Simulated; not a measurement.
# Sc: how the settings move a relaxation

Aim: see which settings change the result for Sc, by how much, and at what cost.

Program: an electronic-structure code. Level of theory: reference: DFT, LDA, PAW with the program's default frozen-core files, scalar-relativistic; relaxation of cell and atoms. These are calculated values, not measurements.

**1. The system as given**

The structure is hexagonal, space group P6_3/mmc (No. 194). The conventional cell has a = 3.309 Å, b = 3.309 Å, c = 5.273 Å, α = 90.00°, β = 90.00°, γ = 120.00°. Sc (site symmetry -6m2) is surrounded by 12 Sc at 3.26 to 3.31 Å.

Structure file:

```
CELL_PARAMETERS angstrom
3.30900 0.00000 0.00000
-1.65450 2.86568 0.00000
0.00000 0.00000 5.27330
ATOMIC_POSITIONS crystal
Sc 0.33333 0.66667 0.25000
Sc 0.66667 0.33333 0.75000
```

**2. Reference**

Input file input.yaml:

```yaml
crystal:
  lattice:
    - [3.30899999999, 0.0, 0.0]
    - [-1.6545, 2.86567806111, 0.0]
    - [0.0, 0.0, 5.2733]
  atoms:
    - { symbol: Sc, position: [0.333333333333, 0.666666666667, 0.25] }
    - { symbol: Sc, position: [0.666666666667, 0.333333333333, 0.75] }
kpoints:
  mp_grid: { grid: [14, 14, 8] }
scf:
  occupations: { method: fermi_dirac, width: 0.1 }
hamiltonian:
  xc: lda
  pseudopotentials: { kind: paw }
relax:
  f_tol: 0.002
  max_steps: 80
  cell: {}
output:
  forces: true
  stress: true
```

The run is started by

```sh
dft run input.yaml --threads 1 --pin off --max-ram 3072MiB --backend cpu --events-out ev --progress --plain --runs-dir out
```

From the output:

```text
[...]
Basis set: ecut = 420 eV, 989 PW (Γ)
[...]
k-points: 120 of 1568
[...]
SCF iter   1: F=—  HF=-4178.000212 eV  |F-HF|=—  |Δ(HF+E_count)|=         —  Δρ=4.06e-3  dr2=3.38e-3  ethr=1.77e-3  ⟨swp⟩=3.1  Hψ=7556  notcnv=0
preconditioner: auto → none  [metal: Δε(μ)=0.003 eV  Ē_g=2.422 eV  σ=0.100 eV  W_gap=0.01  n_scr=8 (ndim 8)  ℏωp=12.9 eV  f_vac=0.000  D(μ)=4.08/eV (n_scr^D=42)  sad-step TF]
SCF iter   2: F=—  HF=-4177.999930 eV  |F-HF|=—  |Δ(HF+E_count)|=   2.81e-4  Δρ=2.24e-3  dr2=1.04e-3  ethr=1.54e-5  ⟨swp⟩=1.7  Hψ=3400  notcnv=0
[...]
relax step   1: F+E_penalty+E_count = -4178.00021298 eV  Δ(F+E_penalty+E_count) = +0.000e0 eV  max|allowed force component| = 3.238e-17 eV/Å  Δτ_max = 0.0000 Å  P = -5.173 GPa  Ω = 50.004 Å³  (6 SCF iters, dr2 threshold 1.00e-7 eV, accepted)
[...]
Basis set: ecut = 420 eV, 881 PW (Γ)
[...]
relax step   2: F+E_penalty+E_count = -4178.08564833 eV  Δ(F+E_penalty+E_count) = -8.544e-2 eV  max|allowed force component| = 7.401e-17 eV/Å  Δτ_max = 0.0000 Å  P = +1.028 GPa  Ω = 44.449 Å³  energy of the carried Pulay correction = +2.809e-4 eV  (6 SCF iters
[...]
relax step   3: F+E_penalty+E_count = -4178.08865145 eV  Δ(F+E_penalty+E_count) = -3.003e-3 eV  max|allowed force component| = 4.626e-17 eV/Å  Δτ_max = 0.0000 Å  P = -0.080 GPa  Ω = 45.238 Å³  energy of the carried Pulay correction = +2.393e-4 eV  (6 SCF iters
[...]
Basis set: ecut = 420 eV, 905 PW (Γ)
[...]
relax step   4: F+E_penalty+E_count = -4178.08876025 eV  Δ(F+E_penalty+E_count) = -1.088e-4 eV  max|allowed force component| = 5.551e-17 eV/Å  Δτ_max = 0.0000 Å  P = -0.012 GPa  Ω = 45.183 Å³  energy of the carried Pulay correction = +2.423e-4 eV  (6 SCF iters
[...]
SCF iter   6: F=-4178.088524 eV  HF=-4178.088524 eV  |F-HF|=9.09e-13  |Δ(HF+E_count)|=  9.09e-13  Δρ=3.50e-10  dr2=6.67e-17  ethr=1.00e-12  ⟨swp⟩=1.0  Hψ=1800  notcnv=0
SCF iter   7: F=-4178.088524 eV  HF=-4178.088524 eV  |F-HF|=0.00e0  |Δ(HF+E_count)|=  9.09e-13  Δρ=8.86e-11  dr2=2.03e-18  ethr=1.00e-12  ⟨swp⟩=1.5  Hψ=4148  notcnv=0
[...]
relax step   5: F+E_penalty+E_count = -4178.08852392 eV  Δ(F+E_penalty+E_count) = +2.363e-4 eV  max|allowed force component| = 1.850e-17 eV/Å  Δτ_max = 0.0000 Å  P = -0.013 GPa  Ω = 45.183 Å³  stress off target by 4.50e-2 GPa  SCF on the basis re-selected at t
[...]
SCF converged after 7 iterations
Free energy (F): -4178.088524 eV
[...]
E sigma→0 (E₀):  -4178.030510 eV
[...]
Fermi energy:    10.000420 eV
[...]
  P = ⅓ Tr σ = -0.0129 GPa (-0.129 kbar)
--- Relaxed structure (4 steps of the walk, 4 accepted, 1 SCFs on fresh bases) ---
[...]
```

Run time: 20 s. Hardware: 1 thread of Arm Neoverse V2, shared host; peak memory 0.36 GiB.

**3. Variant: mp_grid.shift [0.5, 0.5, 0.5], chi_scale 0.0, ecutwfc 450 eV**

Edit input.yaml of step 2 so:

```diff
@@ -9,5 +9,6 @@
 kpoints:
-  mp_grid: { grid: [14, 14, 8] }
+  mp_grid: { grid: [14, 14, 8], shift: [0.5, 0.5, 0.5] }
 scf:
   occupations: { method: fermi_dirac, width: 0.1 }
+  initial_density: { chi_scale: 0.0 }
 hamiltonian:
@@ -22 +23,7 @@
   stress: true
+  write_density: true
+  write_potential: true
+  elf: true
+  volumetric_format: npy
+basis:
+  ecutwfc: "450 eV"
```

The run is started by

```sh
dft run input.yaml --threads 1 --pin off --max-ram 3072MiB --backend cpu --events-out ev --progress --plain --runs-dir out
```

Output:

```text
Warning: crystal.symmetry: narrowed to the stabiliser of the k-point mesh — unitary ops 24 → 8; excluded 16 operations that carry a point of the 14×14×8 mesh (shift [0.5, 0.5, 0.5]) off the mesh (the run samples exactly the mesh kpoints.mp_grid names, as under crystal.symmetry.detect: false, and its converged state has the mesh's symmetry, not the crystal's; ε∞, the Born charges and the force constants of a linear response (`dielectric:` by the response, `phonons.method: dfpt`) are averaged over those of the crystal's operations that the state keeps within a tolerance, where `mesh_tensors`, `unaveraged_element` or `gamma_mean_max_change_ev_ang2` stands beside them; a row that `dielectric.field_direction` solves alone is averaged likewise, with nothing beside; a Γ-centred mesh of equal divisions is mapped onto itself by every operation and keeps the whole group, as does a half-shifted one under kpoints.further_shifts: images)
Engine: dft
Pseudopotentials: kind: paw
Pseudopotential: Sc, paw, valence charge 11, recommended cutoff 420 eV (normal), Sc.paw
Functional definition: SPW92
  exchange = slater_x
  correlation = pw_c
Crystal: 2 atoms, lattice volume = 50.004 Å³
Basis set: ecut = 450 eV, 1087 PW (Γ)
Bands: 15, of which v1, the nominal top of the filled ones, is band 11 counted from 1 (10 counted from 0)
Symmetry: 8 space group operations
k-points: 224 of 1568
Non-local potential: Sc, projectors of the file, l = 0: 3, l = 1: 2, l = 2: 3, l = 3: 1
PAW form: soft (Blöchl's): semilocal exchange-correlation on the pseudo side does not see the compensation charge
PAW frozen core: Sc, regenerated for the run's functional, and the local potential with it (the file was generated under x = pbe(κ = 0.804, μ = 0.2195149727645171), c = pbe(β = 0.06672455060314922))
PAW one-centre angular grid: Sc, 590 points (default); XC on 64 Gauss nodes
Initial density: superposition of atomic densities (chi_scale 0, normalization cell)
Initial wavefunctions: pseudopotential atomic-orbital guess
Functional: x = slater, c = lda
SCF iter   1: F=—  HF=-4178.119277 eV  |F-HF|=—  |Δ(HF+E_count)|=         —  Δρ=2.22e-2  dr2=3.38e-1  ethr=3.10e-3  ⟨swp⟩=3.1  Hψ=14022  notcnv=0
preconditioner: auto → none  [metal: Δε(μ)=0.002 eV  Ē_g=2.589 eV  σ=0.100 eV  W_gap=0.00  n_scr=8 (ndim 8)  ℏωp=12.9 eV  f_vac=0.000  D(μ)=3.97/eV (n_scr^D=36)  sad-step TF]
SCF iter   2: F=—  HF=-4178.036599 eV  |F-HF|=—  |Δ(HF+E_count)|=   8.27e-2  Δρ=1.23e-2  dr2=1.11e-1  ethr=1.54e-3  ⟨swp⟩=2.0  Hψ=5842  notcnv=0
SCF iter   3: F=—  HF=-4178.000440 eV  |F-HF|=—  |Δ(HF+E_count)|=   3.62e-2  Δρ=8.25e-4  dr2=4.42e-4  ethr=5.06e-4  ⟨swp⟩=2.4  Hψ=5484  notcnv=0
SCF iter   4: F=—  HF=-4178.000455 eV  |F-HF|=—  |Δ(HF+E_count)|=   1.54e-5  Δρ=9.43e-5  dr2=2.68e-6  ethr=2.01e-6  ⟨swp⟩=2.0  Hψ=4169  notcnv=0
SCF iter   5: F=—  HF=-4178.000458 eV  |F-HF|=—  |Δ(HF+E_count)|=   3.11e-6  Δρ=1.84e-5  dr2=1.27e-7  ethr=1.22e-8  ⟨swp⟩=2.4  Hψ=5090  notcnv=0
SCF iter   6: F=-4178.000458 eV  HF=-4178.000458 eV  |F-HF|=1.72e-9  |Δ(HF+E_count)|=   4.58e-8  Δρ=3.50e-6  dr2=3.00e-9  ethr=4.55e-10  ⟨swp⟩=6.0  Hψ=17194  notcnv=0
SCF 1 converged in 6 iterations: F = -4178.000458 eV  dr2 = 3.00e-9
relax step   1: F+E_penalty+E_count = -4178.00045821 eV  Δ(F+E_penalty+E_count) = +0.000e0 eV  max|allowed force component| = 5.070e-5 eV/Å  Δτ_max = 0.0000 Å  P = -5.173 GPa  Ω = 50.004 Å³  (6 SCF iters, dr2 threshold 1.00e-7 eV, accepted)
Crystal: 2 atoms, lattice volume = 44.451 Å³
Basis set: ecut = 450 eV, 965 PW (Γ)
Initial density: handed on by an earlier stage of this run
Initial wavefunctions: those handed on with the density
iter 1 solved again at ethr=2.45e-6 eV; its pass at ethr=3.10e-3 eV (dr2=5.39e-4 eV) is discarded
SCF iter   1: F=—  HF=-4178.085166 eV  |F-HF|=—  |Δ(HF+E_count)|=         —  Δρ=1.29e-3  dr2=5.52e-4  ethr=2.45e-6  ⟨swp⟩=1.8  Hψ=26110  notcnv=0
preconditioner: auto → none  [metal: Δε(μ)=0.003 eV  Ē_g=2.614 eV  σ=0.100 eV  W_gap=0.01  n_scr=8 (ndim 8)  ℏωp=13.6 eV  f_vac=0.000  D(μ)=3.62/eV (n_scr^D=36)]
SCF iter   2: F=—  HF=-4178.085573 eV  |F-HF|=—  |Δ(HF+E_count)|=   4.06e-4  Δρ=6.18e-4  dr2=7.74e-5  ethr=2.45e-6  ⟨swp⟩=2.0  Hψ=4180  notcnv=0
SCF iter   3: F=—  HF=-4178.085761 eV  |F-HF|=—  |Δ(HF+E_count)|=   1.89e-4  Δρ=9.81e-5  dr2=2.90e-6  ethr=3.52e-7  ⟨swp⟩=2.3  Hψ=4701  notcnv=0
iter 4 did not close the SCF: its close was put off for the readings that it lacked (scf_convergence_deferred on its scf_iter line)
SCF iter   4: F=-4178.085764 eV  HF=-4178.085764 eV  |F-HF|=2.59e-8  |Δ(HF+E_count)|=   2.44e-6  Δρ=1.43e-5  dr2=1.00e-7  ethr=1.32e-8  ⟨swp⟩=2.0  Hψ=6071  notcnv=0
iter 5 did not close the SCF: its close was put off for the readings that it lacked (scf_convergence_deferred on its scf_iter line)
SCF iter   5: F=-4178.085764 eV  HF=-4178.085764 eV  |F-HF|=5.73e-10  |Δ(HF+E_count)|=   7.03e-9  Δρ=1.45e-6  dr2=8.15e-10  ethr=4.54e-10  ⟨swp⟩=2.0  Hψ=3997  notcnv=0
SCF iter   6: F=-4178.085764 eV  HF=-4178.085764 eV  |F-HF|=9.09e-13  |Δ(HF+E_count)|=  3.77e-10  Δρ=1.59e-7  dr2=4.85e-12  ethr=3.71e-12  ⟨swp⟩=3.2  Hψ=15559  notcnv=0
SCF 2 converged in 6 iterations: F = -4178.085764 eV  dr2 = 4.85e-12
relax step   2: F+E_penalty+E_count = -4178.08576359 eV  Δ(F+E_penalty+E_count) = -8.531e-2 eV  max|allowed force component| = 8.173e-5 eV/Å  Δτ_max = 0.0000 Å  P = +1.033 GPa  Ω = 44.451 Å³  energy of the carried Pulay correction = +2.336e-4 eV  (6 SCF iters, dr2 threshold 2.00e-7 eV, accepted)
Crystal: 2 atoms, lattice volume = 45.243 Å³
Basis set: ecut = 450 eV, 977 PW (Γ)
iter 1 solved again at ethr=9.28e-8 eV; its pass at ethr=3.10e-3 eV (dr2=2.04e-5 eV) is discarded
SCF iter   1: F=—  HF=-4178.088776 eV  |F-HF|=—  |Δ(HF+E_count)|=         —  Δρ=2.41e-4  dr2=2.46e-5  ethr=9.28e-8  ⟨swp⟩=3.0  Hψ=25388  notcnv=0
preconditioner: auto → none  [metal: Δε(μ)=0.002 eV  Ē_g=2.581 eV  σ=0.100 eV  W_gap=0.00  n_scr=8 (ndim 8)  ℏωp=13.5 eV  f_vac=0.000  D(μ)=3.64/eV (n_scr^D=36)]
SCF iter   2: F=—  HF=-4178.088784 eV  |F-HF|=—  |Δ(HF+E_count)|=   8.36e-6  Δρ=1.06e-4  dr2=3.44e-6  ethr=9.28e-8  ⟨swp⟩=2.0  Hψ=3990  notcnv=0
iter 3 did not close the SCF: its close was put off for the readings that it lacked (scf_convergence_deferred on its scf_iter line)
SCF iter   3: F=-4178.088789 eV  HF=-4178.088789 eV  |F-HF|=6.18e-8  |Δ(HF+E_count)|=   4.67e-6  Δρ=1.52e-5  dr2=7.05e-8  ethr=1.57e-8  ⟨swp⟩=2.0  Hψ=4010  notcnv=0
iter 4 did not close the SCF: its close was put off for the readings that it lacked (scf_convergence_deferred on its scf_iter line)
SCF iter   4: F=-4178.088789 eV  HF=-4178.088789 eV  |F-HF|=1.26e-9  |Δ(HF+E_count)|=   9.29e-8  Δρ=3.73e-6  dr2=6.55e-9  ethr=3.20e-10  ⟨swp⟩=2.0  Hψ=6060  notcnv=0
iter 5 did not close the SCF: its close was put off for the readings that it lacked (scf_convergence_deferred on its scf_iter line)
SCF iter   5: F=-4178.088789 eV  HF=-4178.088789 eV  |F-HF|=2.09e-11  |Δ(HF+E_count)|=  5.51e-10  Δρ=2.60e-7  dr2=1.63e-11  ethr=2.98e-11  ⟨swp⟩=3.0  Hψ=6263  notcnv=0
SCF iter   6: F=-4178.088789 eV  HF=-4178.088789 eV  |F-HF|=9.09e-13  |Δ(HF+E_count)|=  1.91e-11  Δρ=3.10e-8  dr2=1.99e-13  ethr=1.00e-12  ⟨swp⟩=3.9  Hψ=13219  notcnv=0
SCF 3 converged in 6 iterations: F = -4178.088789 eV  dr2 = 1.99e-13
relax step   3: F+E_penalty+E_count = -4178.08878879 eV  Δ(F+E_penalty+E_count) = -3.025e-3 eV  max|allowed force component| = 2.966e-5 eV/Å  Δτ_max = 0.0000 Å  P = -0.081 GPa  Ω = 45.243 Å³  energy of the carried Pulay correction = +1.989e-4 eV  (6 SCF iters, dr2 threshold 2.00e-7 eV, accepted)
Crystal: 2 atoms, lattice volume = 45.189 Å³
iter 1 solved again at ethr=5.13e-9 eV; its pass at ethr=3.10e-3 eV (dr2=1.13e-6 eV) is discarded
SCF iter   1: F=—  HF=-4178.088900 eV  |F-HF|=—  |Δ(HF+E_count)|=         —  Δρ=8.40e-5  dr2=2.07e-6  ethr=5.13e-9  ⟨swp⟩=3.5  Hψ=24885  notcnv=0
preconditioner: auto → none  [metal: Δε(μ)=0.002 eV  Ē_g=2.585 eV  σ=0.100 eV  W_gap=0.00  n_scr=8 (ndim 8)  ℏωp=13.5 eV  f_vac=0.000  D(μ)=3.61/eV (n_scr^D=36)]
SCF iter   2: F=—  HF=-4178.088900 eV  |F-HF|=—  |Δ(HF+E_count)|=   1.45e-7  Δρ=3.71e-5  dr2=3.25e-7  ethr=5.13e-9  ⟨swp⟩=2.4  Hψ=5013  notcnv=0
iter 3 did not close the SCF: its close was put off for the readings that it lacked (scf_convergence_deferred on its scf_iter line)
SCF iter   3: F=-4178.088900 eV  HF=-4178.088900 eV  |F-HF|=2.59e-9  |Δ(HF+E_count)|=   6.83e-8  Δρ=5.09e-6  dr2=5.42e-9  ethr=1.48e-9  ⟨swp⟩=1.1  Hψ=3412  notcnv=0
iter 4 did not close the SCF: its close was put off for the readings that it lacked (scf_convergence_deferred on its scf_iter line)
SCF iter   4: F=-4178.088900 eV  HF=-4178.088900 eV  |F-HF|=8.73e-11  |Δ(HF+E_count)|=   2.62e-9  Δρ=5.05e-7  dr2=1.14e-10  ethr=2.47e-11  ⟨swp⟩=1.9  Hψ=3862  notcnv=0
iter 5 did not close the SCF: its close was put off for the readings that it lacked (scf_convergence_deferred on its scf_iter line)
SCF iter   5: F=-4178.088900 eV  HF=-4178.088900 eV  |F-HF|=0.00e0  |Δ(HF+E_count)|=  3.64e-11  Δρ=7.50e-8  dr2=8.56e-13  ethr=1.00e-12  ⟨swp⟩=2.9  Hψ=6312  notcnv=0
SCF iter   6: F=-4178.088900 eV  HF=-4178.088900 eV  |F-HF|=1.82e-12  |Δ(HF+E_count)|=  9.09e-13  Δρ=1.29e-8  dr2=1.94e-14  ethr=1.00e-12  ⟨swp⟩=3.1  Hψ=12622  notcnv=0
SCF 4 converged in 6 iterations: F = -4178.088900 eV  dr2 = 1.94e-14
relax step   4: F+E_penalty+E_count = -4178.08889986 eV  Δ(F+E_penalty+E_count) = -1.111e-4 eV  max|allowed force component| = 9.771e-6 eV/Å  Δτ_max = 0.0000 Å  P = -0.013 GPa  Ω = 45.189 Å³  energy of the carried Pulay correction = +2.014e-4 eV  (6 SCF iters, dr2 threshold 1.78e-7 eV, accepted)
Initial wavefunctions: pseudopotential atomic-orbital guess (no wavefunctions were taken with the density)
iter 1 solved again at ethr=1.63e-9 eV; its pass at ethr=3.10e-3 eV (dr2=3.59e-7 eV) is discarded
SCF iter   1: F=—  HF=-4178.088708 eV  |F-HF|=—  |Δ(HF+E_count)|=         —  Δρ=2.77e-5  dr2=2.73e-8  ethr=1.63e-9  ⟨swp⟩=2.8  Hψ=23412  notcnv=0
SCF iter   2: F=—  HF=-4178.088708 eV  |F-HF|=—  |Δ(HF+E_count)|=   7.30e-8  Δρ=1.39e-5  dr2=6.82e-9  ethr=1.24e-10  ⟨swp⟩=1.0  Hψ=3361  notcnv=0
iter 3 did not close the SCF: its close was put off for the readings that it lacked (scf_convergence_deferred on its scf_iter line)
SCF iter   3: F=-4178.088708 eV  HF=-4178.088708 eV  |F-HF|=2.73e-12  |Δ(HF+E_count)|=   2.50e-8  Δρ=1.20e-7  dr2=3.27e-12  ethr=3.10e-11  ⟨swp⟩=1.8  Hψ=3963  notcnv=0
iter 4 did not close the SCF: its close was put off for the readings that it lacked (scf_convergence_deferred on its scf_iter line)
SCF iter   4: F=-4178.088708 eV  HF=-4178.088708 eV  |F-HF|=9.09e-13  |Δ(HF+E_count)|=  9.09e-13  Δρ=3.42e-8  dr2=1.27e-13  ethr=1.00e-12  ⟨swp⟩=1.0  Hψ=3360  notcnv=0
iter 5 did not close the SCF: its close was put off for the readings that it lacked (scf_convergence_deferred on its scf_iter line)
SCF iter   5: F=-4178.088708 eV  HF=-4178.088708 eV  |F-HF|=9.09e-13  |Δ(HF+E_count)|=    0.00e0  Δρ=8.86e-9  dr2=6.94e-15  ethr=1.00e-12  ⟨swp⟩=1.0  Hψ=3360  notcnv=0
iter 6 did not close the SCF: its close was put off for the readings that it lacked (scf_convergence_deferred on its scf_iter line)
SCF iter   6: F=-4178.088708 eV  HF=-4178.088708 eV  |F-HF|=9.09e-13  |Δ(HF+E_count)|=  9.09e-13  Δρ=9.24e-10  dr2=2.44e-16  ethr=1.00e-12  ⟨swp⟩=1.0  Hψ=3360  notcnv=0
SCF iter   7: F=-4178.088708 eV  HF=-4178.088708 eV  |F-HF|=0.00e0  |Δ(HF+E_count)|=    0.00e0  Δρ=9.44e-11  dr2=1.64e-18  ethr=1.00e-12  ⟨swp⟩=1.2  Hψ=7668  notcnv=0
SCF 5 converged in 7 iterations: F = -4178.088708 eV  dr2 = 1.64e-18
relax step   5: F+E_penalty+E_count = -4178.08870829 eV  Δ(F+E_penalty+E_count) = +1.916e-4 eV  max|allowed force component| = 9.906e-6 eV/Å  Δτ_max = 0.0000 Å  P = -0.014 GPa  Ω = 45.189 Å³  stress off target by 4.68e-2 GPa  SCF on the basis re-selected at this cell (its energy is not comparable with the rows above)  (7 SCF iters)
basis re-selected at this cell: Δ(F+E_penalty+E_count) = +1.916e-4 eV, ΔP = -0.001 GPa vs the last step (what re-selecting the basis moved, of the pressure what is left beyond the Pulay correction that the steps carried, after the strain that the cell walked since its last selection, with what the two solves' SCF thresholds leave and, on support functions, any second-order correction that the steps lacked; it is no measure of the basis error at this ecutwfc). The dense FFT grid was sized anew with the basis: this SCF ran on 24×24×36 points, the steps before it on 24×24×40, so part of this shift can come from that change (see relax.cell in the input reference). This SCF's stress stands 4.68e-2 GPa from its target on what of the cell is left free (relax.cell.stress_tol is 5.00e-2 GPa) and its largest allowed force component is 9.91e-6 eV/Å (relax.f_tol is 2.00e-3 eV/Å): within both
SCF converged after 7 iterations
Free energy (F): -4178.088708 eV
Harris-Foulkes:  -4178.088708 eV  (|F-HF|=0.00e0)
Internal energy: -4177.972497 eV  (E = F + TS)
E sigma→0 (E₀):  -4178.030603 eV
Entropy (-TS):   -0.116211 eV (-58.106 meV/atom)
Fermi energy:    9.999214 eV
--- Per-component energies (eV) ---
  E_band       = -312.909167
  E_kinetic    = 522.841658
  E_local      = -1621.695578  (includes V_loc(G=0)·N_el)
  E_nonlocal   = 174.729213
  E_hartree    = 551.677591
  E_xc         = -206.379688
  E_vxc        = -257.288039  (∫ρ·V_xc dr)
  E_paw        = -1820.368184  (= ΣΔE_a)
  E_vpaw       = -234.851610  (= ΣTr[D̂ρ^β])
  E_aug_tail   = 0.000005  (compensation charges beyond the density's cutoff)
  E_ewald      = -1779.387361
  E_core_change = 0.609846  (= ΣΔE_core)
  E_smearing   = -0.116211  (= −TS)
  E_closure    = -0.000000  (closes the sum)
  Σ components = -4178.088708   (vs F -4178.088708, Δ=0.00e0)
--- Forces (eV/Å), atoms counted from 1 ---
  atom   1  Sc     0.00000991    -0.00000572     0.00000000
  atom   2  Sc    -0.00000991     0.00000572    -0.00000000
  max |Σ_I F_I| component: 0.00e0 eV/Å
--- Stress (GPa, compression-positive) ---
        0.003083      -0.000027       0.000000
       -0.000027       0.003052      -0.000000
        0.000000      -0.000000      -0.046787
  P = ⅓ Tr σ = -0.0136 GPa (-0.136 kbar)
--- Band table (eV; the first three rows and the last of 224) ---
  k-point 0: bands = ["-38.6920", "-38.5870", "-17.8849", "-17.4312", "-17.4232", "-17.3436", "-17.3303", "-17.3011", "4.8955", "8.2910", "10.8046", "11.4532", "11.6879", "12.0353", "12.0819"]
  k-point 1: bands = ["-38.6841", "-38.5951", "-17.8431", "-17.4237", "-17.4162", "-17.3690", "-17.3374", "-17.3285", "5.1221", "8.0565", "10.6556", "11.4114", "11.5822", "11.7962", "11.9802"]
  k-point 2: bands = ["-38.6694", "-38.6099", "-17.7652", "-17.4442", "-17.4096", "-17.4030", "-17.3506", "-17.3505", "5.5570", "7.5493", "10.6257", "11.3859", "11.4927", "11.5178", "11.7980"]
  k-point 223: bands = ["-38.5968", "-38.5895", "-17.8400", "-17.8148", "-17.4705", "-17.4584", "-17.4406", "-17.4231", "8.3071", "8.4812", "10.0064", "10.1151", "11.4327", "11.5361", "12.2555"]
--- Relaxed structure (4 steps of the walk, 4 accepted, 1 SCFs on fresh bases) ---
  F+E_penalty+E_count = -4178.08870829 eV   max|allowed force component| = 9.906e-6 eV/Å   (the final SCF, on the basis selected at the relaxed cell)
  cell:  # Å, volume = 45.1887 Å³
    - [3.2270279105604915, 2.795247263665229e-5, 0.0]
    - [-1.61348974773372, 2.794702125500306, 0.0]
    - [0.0, 0.0, 5.010598745745945]
  atoms:
    - { symbol: Sc, position: [0.3333332827345551, 0.6666667172654449, 0.25000000000000006] }
    - { symbol: Sc, position: [0.666666717265445, 0.3333332827345551, 0.7500000000000001] }
```

Wall time 45 s (1 thread of Arm Neoverse V2, shared host); peak memory 0.43 GiB.

Changing the k-point mesh, start and cutoff leaves the energy as it was (-0.1 meV/atom).

**4. Side by side**

| run | ending | energy change | pressure (GPa) | gap (eV) | force (eV/Å) | cycles | time |
| --- | --- | --- | --- | --- | --- | --- | --- |
| reference | converged | 0 | 0.0 | 0.00 | 0.00 | 31 | 20 s |
| 1: mp_grid.shift [0.5, 0.5, 0.5], chi_scale 0.0, ecutwfc 450 eV | converged | -0.1 meV/atom | 0.0 | 0.00 | 0.00 | 31 | 45 s |

Times don't compare one to one where runs were asked for different outputs or read a saved state (see the inputs); cycles may leave out searches for a lower state.

What this shows: Changing the k-point mesh, start and cutoff hardly moves the energy: -0.1 meV/atom.
